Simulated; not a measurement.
# CH₇AsSi: one molecule under many settings, part 2 of 2

Gaussian basis; the settings change from run to run.

## 7. r2SCANh/def2-TZVPP

Set apart from the defaults: unrestricted orbitals, atoms shaken by 0.15 Å, D3(BJ) with three-body dispersion.

Input file in.yaml:

```yaml
crystal:
  periodic: [false, false, false]
  atoms:
    - {symbol: C, position_ang: [-1.165850, 0.501906, -0.873448]}
    - {symbol: As, position_ang: [0.226249, -0.534355, -1.192517]}
    - {symbol: Si, position_ang: [1.193696, -0.963012, 0.710127]}
    - {symbol: H, position_ang: [-1.682764, 1.267204, -1.384154]}
    - {symbol: H, position_ang: [-1.489831, 1.343061, 0.010930]}
    - {symbol: H, position_ang: [-2.253205, -0.142363, -0.188416]}
    - {symbol: H, position_ang: [1.183201, 0.935541, -1.378351]}
    - {symbol: H, position_ang: [0.043072, -2.231563, 1.457541]}
    - {symbol: H, position_ang: [1.455654, 0.343801, 1.478526]}
    - {symbol: H, position_ang: [2.535480, -1.333470, 0.849188]}
basis:
  gaussian: {orbitals: def2-TZVPP}
magnetization: {spin_polarized: true, initial_magnetization: 0}
hamiltonian: {xc: {name: r2SCANh}, dispersion: d3bjatm}
output: {forces: true}
```

Started as:

```sh
dft run in.yaml --threads 4 --pin off --events-out ev --progress --plain --max-ram 10444MiB
```

What it wrote, shortened:

```text
Functional definition: r2SCANh
  name "r2SCANh"
  cite "Bursch, Neugebauer, Ehlert & Grimme, J. Chem. Phys. 156, 134105 (2022) doi:10.1063/5.0086040"
  cite "Furness, Kaplan, Ning, Perdew & Sun, J. Phys. Chem. Lett. 11, 8208 (2020) doi:10.1021/acs.jpclett.0c02405"
  cite "Furness, Kaplan, Ning, Perdew & Sun, J. Phys. Chem. Lett. 11, 9248 (2020) doi:10.1021/acs.jpclett.0c03077"
  parent r2scan
[...]
1266 factors; their error is unknown
[...]
mean field -69863.83052261 eV, -2567.4484163009 hartree, gradient 4.0e-5 eV, S^2 0.000000; 0 other end points of the search recorded, 0 dependent functions left out
[...]
reference -69863.83053642 eV, -2567.4484168082 hartree; 30, 30 occupied and 189, 189 virtual orbitals, 1266 factors
Total energy: -69863.90460908 eV, -2567.4511389283 hartree
Atom 0 at    -1.165850     0.501906    -0.873448 Å, force    -8.821214     2.649247     7.458021 eV/Å
Atom 1 at     0.226249    -0.534355    -1.192517 Å, force     3.542636     0.882021    -4.216510 eV/Å
Atom 2 at     1.193696    -0.963012     0.710127 Å, force    -2.081305    -0.328661     4.356206 eV/Å
Atom 3 at    -1.682764     1.267204    -1.384154 Å, force    -0.213353    -0.332098    -2.858133 eV/Å
Atom 4 at    -1.489831     1.343061     0.010930 Å, force     2.710152    -1.931318    -0.539231 eV/Å
Atom 5 at    -2.253205    -0.142363    -0.188416 Å, force     2.983353     1.071371    -2.713033 eV/Å
Atom 6 at     1.183201     0.935541    -1.378351 Å, force    -0.802357    -2.233506     0.033205 eV/Å
Atom 7 at     0.043072    -2.231563     1.457541 Å, force     1.969272     2.119211    -0.948238 eV/Å
Atom 8 at     1.455654     0.343801     1.478526 Å, force    -0.888096    -0.613055     0.034046 eV/Å
Atom 9 at     2.535480    -1.333470     0.849188 Å, force     1.600910    -1.283212    -0.606334 eV/Å
Dipole moment:    -0.089138     0.157294     0.002589 e Å
```

It took 7 s on 4 threads of Arm Neoverse V2, shared host; peak memory 0.78 GiB.

Largest force 11.851 eV/Å, dipole 0.87 D, ⟨S²⟩ 0.000.

## 8. wPBEh/def2-TZVPP

Options: charge -1, multiplicity 2.

Input file in.yaml:

```yaml
crystal:
  periodic: [false, false, false]
  atoms:
    - {symbol: C, position_ang: [-1.363795, 0.636702, -0.600752]}
    - {symbol: As, position_ang: [0.223342, -0.338955, -1.271884]}
    - {symbol: Si, position_ang: [1.138537, -0.819282, 0.850177]}
    - {symbol: H, position_ang: [-1.834263, 1.146620, -1.441318]}
    - {symbol: H, position_ang: [-1.113665, 1.361618, 0.172015]}
    - {symbol: H, position_ang: [-2.067794, -0.093022, -0.199965]}
    - {symbol: H, position_ang: [1.113519, 0.888245, -1.436391]}
    - {symbol: H, position_ang: [0.305905, -1.871607, 1.492912]}
    - {symbol: H, position_ang: [1.156592, 0.372879, 1.741893]}
    - {symbol: H, position_ang: [2.524622, -1.334396, 0.696112]}
basis:
  gaussian: {orbitals: def2-TZVPP}
total_charge: -1
magnetization: {spin_polarized: true, initial_magnetization: 1}
hamiltonian: {xc: {name: wPBEh}}
output: {forces: true}
```

The command is unchanged.

What it wrote, shortened:

```text
Functional definition: wPBEh
  name "wPBEh"
  cite "Heyd, Scuseria & Ernzerhof, J. Chem. Phys. 118, 8207 (2003) doi:10.1063/1.1564060"
  cite "Krukau, Vydrov, Izmaylov & Scuseria, J. Chem. Phys. 125, 224106 (2006) doi:10.1063/1.2404663"
  cite "Heyd & Scuseria, J. Chem. Phys. 120, 7274 (2004) doi:10.1063/1.1668634"
  cite "Ernzerhof & Perdew, J. Chem. Phys. 109, 3313 (1998) doi:10.1063/1.476928"
  cite "Perdew, Burke & Ernzerhof, Phys. Rev. Lett. 77, 3865 (1996) doi:10.1103/PhysRevLett.77.3865"
  parent pbe
[...]
1307 factors; their error is unknown
116 factors; integrals over basis functions are off by at most 8.4e-7 eV
[...]
mean field -69857.34946214 eV, -2567.2102417213 hartree, gradient 2.9e-5 eV, S^2 0.753113; 7 other end points of the search recorded, 0 dependent functions left out
[...]
Atom 0 at    -1.363795     0.636702    -0.600752 Å, force     0.017148     0.130529     0.153145 eV/Å
Atom 1 at     0.223342    -0.338955    -1.271884 Å, force    -0.024511    -0.665765    -1.311545 eV/Å
Atom 2 at     1.138537    -0.819282     0.850177 Å, force    -0.627263     0.083288     0.817123 eV/Å
Atom 3 at    -1.834263     1.146620    -1.441318 Å, force    -0.028320     0.059361    -0.276678 eV/Å
Atom 4 at    -1.113665     1.361618     0.172015 Å, force     0.094473     0.234742     0.320282 eV/Å
Atom 5 at    -2.067794    -0.093022    -0.199965 Å, force    -0.039873    -0.150637     0.047105 eV/Å
Atom 6 at     1.113519     0.888245    -1.436391 Å, force     0.031703     0.549737    -0.207542 eV/Å
Atom 7 at     0.305905    -1.871607     1.492912 Å, force     0.146368    -0.184519     0.290670 eV/Å
Atom 8 at     1.156592     0.372879     1.741893 Å, force     0.226735    -0.057306     0.365672 eV/Å
Atom 9 at     2.524622    -1.334396     0.696112 Å, force     0.203540     0.000572    -0.198230 eV/Å
Dipole moment:    -0.013919     0.008186    -0.416865 e Å
```

Wall time 11 s (4 threads of Arm Neoverse V2, shared host); peak memory 0.96 GiB.

Largest force 1.471 eV/Å, ⟨S²⟩ 0.753.

## 9. wB97X/def2-TZVPD

This run has a point charge of -1.00 e beside it, the search for lower states set to full.

in.yaml, as its differences from that of step 8:

```diff
@@ -14,6 +14,5 @@
 basis:
-  gaussian: {orbitals: def2-TZVPP}
-total_charge: -1
-magnetization: {spin_polarized: true, initial_magnetization: 1}
-hamiltonian: {xc: {name: wPBEh}}
+  gaussian: {orbitals: def2-TZVPD, point_charges: [{charge: -1.00, position_ang: [5.098, 0.237, 0.099]}]}
+hamiltonian: {xc: {name: wB97X}}
+scf: {lower_state_search: full}
 output: {forces: true}
```

Same command.

What it wrote, shortened:

```text
Functional definition: wB97X
  name "wB97X"
  cite "Chai & Head-Gordon, J. Chem. Phys. 128, 084106 (2008) doi:10.1063/1.2834918"
  cite "Becke, J. Chem. Phys. 107, 8554 (1997) doi:10.1063/1.475007"
[...]
  # The coefficients of nought are those of the uniform gas.
[...]
      + exact_x_lr(omega)
[...]
      + integral(e_c_pw_opposite_spin*poly(b97_u_opposite, 1, cos1, cos2, cos3, cos4))
1240 factors; their error is unknown
437 factors; integrals over basis functions are off by at most 6.1e-6 eV
[...]
mean field -69871.68487487 eV, -2567.7370584223 hartree, gradient 5.4e-5 eV, S^2 0.000000; 0 other end points of the search recorded, 0 dependent functions left out
[...]
reference -69871.68483568 eV, -2567.7370569824 hartree; 30, 30 occupied and 167, 167 virtual orbitals, 1240 factors
Total energy: -69871.68483568 eV, -2567.7370569824 hartree
Atom 0 at    -1.363795     0.636702    -0.600752 Å, force     0.020872    -0.036802    -0.123330 eV/Å
Atom 1 at     0.223342    -0.338955    -1.271884 Å, force     0.115266     0.182471     0.175212 eV/Å
Atom 2 at     1.138537    -0.819282     0.850177 Å, force     0.729753    -0.047285    -0.003949 eV/Å
Atom 3 at    -1.834263     1.146620    -1.441318 Å, force    -0.057563     0.031696     0.043668 eV/Å
Atom 4 at    -1.113665     1.361618     0.172015 Å, force    -0.007735    -0.003746     0.000790 eV/Å
Atom 5 at    -2.067794    -0.093022    -0.199965 Å, force    -0.029753     0.029252     0.017630 eV/Å
Atom 6 at     1.113519     0.888245    -1.436391 Å, force    -0.091762    -0.153243    -0.020333 eV/Å
Atom 7 at     0.305905    -1.871607     1.492912 Å, force    -0.168955     0.015437    -0.000668 eV/Å
Atom 8 at     1.156592     0.372879     1.741893 Å, force    -0.173724    -0.044758    -0.079629 eV/Å
Atom 9 at     2.524622    -1.334396     0.696112 Å, force    -0.177051     0.066644    -0.024956 eV/Å
Dipole moment:     0.326852     0.169607     0.116138 e Å
```

It took 6.5 s on 4 threads of Arm Neoverse V2, shared host; peak memory 0.69 GiB.

Largest force 0.731 eV/Å, dipole 1.85 D.

## 10. HF/def2-TZVPP

This run has charge +1, multiplicity 2.

in.yaml, as its differences from that of step 9:

```diff
@@ -14,5 +14,5 @@
 basis:
-  gaussian: {orbitals: def2-TZVPD, point_charges: [{charge: -1.00, position_ang: [5.098, 0.237, 0.099]}]}
-hamiltonian: {xc: {name: wB97X}}
-scf: {lower_state_search: full}
-output: {forces: true}
+  gaussian: {orbitals: def2-TZVPP}
+total_charge: 1
+magnetization: {spin_polarized: true, initial_magnetization: 1}
+hamiltonian: {xc: {name: HF}}
```

The command is unchanged.

What it wrote:

```text
Functional definition: HF
  name "HF"
  cite "Fock, Z. Phys. 61, 126 (1930) doi:10.1007/BF01340294"
  parent pbe
  exchange = exact_x
  correlation = 0
1437 factors; their error is unknown
mean field evaluation 1: about -69786.6619 eV, gradient 2.5e1 eV
mean field evaluation 2: about -69789.7031 eV, gradient 1.3e1 eV
mean field evaluation 4: about -69790.6706 eV, gradient 1.0e0 eV
mean field evaluation 8: about -69790.6863 eV, gradient 8.6e-2 eV
mean field evaluation 16: about -69791.7866 eV, gradient 1.8e-5 eV
mean field -69791.78660292 eV, -2564.8008510852 hartree, gradient 1.8e-5 eV, S^2 0.762099; 0 other end points of the search recorded, 0 dependent functions left out
reference -69791.78660292 eV, -2564.8008510852 hartree; 30, 29 occupied and 189, 190 virtual orbitals, 1437 factors
Total energy: -69791.78660292 eV, -2564.8008510852 hartree
```

Run time: 2.8 s. Hardware: 4 threads of Arm Neoverse V2, shared host; peak memory 0.72 GiB.

⟨S²⟩ 0.762.

## 11. All runs side by side

```tsv
level	charge	multiplicity	geometry	functions	energy (eV)	time
wB97/cc-pVTZ	0	1	shaken	205	-69872.870	3.9 s
CAM-B3LYP/def2-mTZVP	0	1	relaxed	98	-69872.952	0.9 s
BHLYP/STO-3G	0	1	relaxed, point charge	39	-69080.617	1.1 s
r2SCAN/cc-pVDZ	0	1	relaxed	94	-69867.463	1.2 s
HSE06/x2c-TZVPPall	0	1	relaxed	219	-70553.126	1.8 s
r2SCANh/def2-TZVPP	0	1	shaken	219	-69863.905	7 s
wPBEh/def2-TZVPP	-1	2	relaxed	219	-69857.350	11 s
wB97X/def2-TZVPD	0	1	relaxed, point charge	197	-69871.685	6.5 s
HF/def2-TZVPP	1	2	relaxed	219	-69791.787	2.8 s
```

## 12. Outcome

What follows sums up all 2 parts.

| quantity | value |
| --- | --- |
| runs | 9 |
| quickest | CAM-B3LYP/def2-mTZVP, 0.9 s |
| slowest | wPBEh/def2-TZVPP, 11 s |
| spread of total energies, same state and geometry | 685.7 eV |
| dipole, same state and geometry | 0.91 to 1.02 D |

wPBEh/def2-TZVPP took 12 times as long as CAM-B3LYP/def2-mTZVP. The jobs differ in tasks and options as well as level. The totals spread over 686 eV; they can't be compared across methods or bases. Some of these runs are scalar-relativistic and others not, which shifts the totals of all-electron atoms past neon by eV; core potentials, where a basis has them, take the core out of the total altogether. At the PBE0-D4/def2-TZVP geometry and in the same state, runs without warnings or point charges leave forces up to 0.36 eV/Å (r2SCAN/cc-pVDZ), against 11.9 eV/Å where the atoms were moved. At that geometry and state the dipole changes by 12 % between the lowest and highest value.
